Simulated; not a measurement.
# Tl2CuO4 under changes of volume

One of the cells (13.118 Å³/atom); the others are scaled copies at fixed shape and fractional positions:

```
Tl Cu O
1.0
    -1.96691    1.96691    5.93389
     1.96691   -1.96691    5.93389
     1.96691    1.96691   -5.93389
Tl Cu O
2 1 4
Direct
  0.34938 0.34938 0.00000
  0.65062 0.65062 0.00000
  0.00000 0.00000 0.00000
  0.00000 0.50000 0.50000
  0.50000 0.00000 0.50000
  0.25000 0.75000 0.50000
  0.75000 0.25000 0.50000
```

The cell comes from a database or a generator and needn't be the stable form of this composition.

- Program: an electronic-structure code
- Functional: PBE
- Potentials or basis: built-in PAW
- Cutoff: 420 eV (not typed: the program's choice for these potentials)
- k mesh: 10 × 10 × 10
- Occupations: fermi-dirac, width 0.05 eV
- Spin: no spin polarisation

```csv
volume (Å³/atom),energy over the lowest point (meV/atom),pressure (GPa),largest force (eV/Å)
12.331,20.07,9.0,0.244
12.593,8.27,5.5,0.118
12.856,1.77,2.5,0.004
13.118,0.00,-0.2,0.098
13.380,2.40,-2.6,0.190
13.643,?,?,?
13.905,17.89,-6.6,0.346
```

Q: What does the run at 13.643 Å³/atom give?

A: Energy over the lowest point 8.50 meV/atom; pressure -4.7 GPa; largest force 0.272 eV/Å.

Worked out: A Birch-Murnaghan fit of order 3 (a polynomial in V^(-2/3)) to the other rows has its minimum at 13.09 Å³/atom with B0 = V·E''(V) = 129 GPa and B' = 5.0 at fixed shape and positions, which overstates the stiffness. It gives 8.52 meV/atom at 13.643 Å³/atom, against the run's 8.50, and -dE/dV = -4.8 GPa, against -4.7.

Energies are extrapolated to zero smearing.

Caveats: an odd number of electrons without spin polarisation forces a metal; a magnetic or distorted state may lie lower; the run has no spin polarisation.

Run times: 7 timed runs behind this (PBE single point; inputs of 7 atoms) took 9.3 to 14 s of wall time each (median 14 s), on 4 threads of Arm Neoverse N1. Launch command: `dft run input.yaml --threads 4 --pin off --max-ram 10240MiB --backend cpu --events-out ev --progress --plain --runs-dir out`. The hosts were shared with other jobs. The program was a development build.
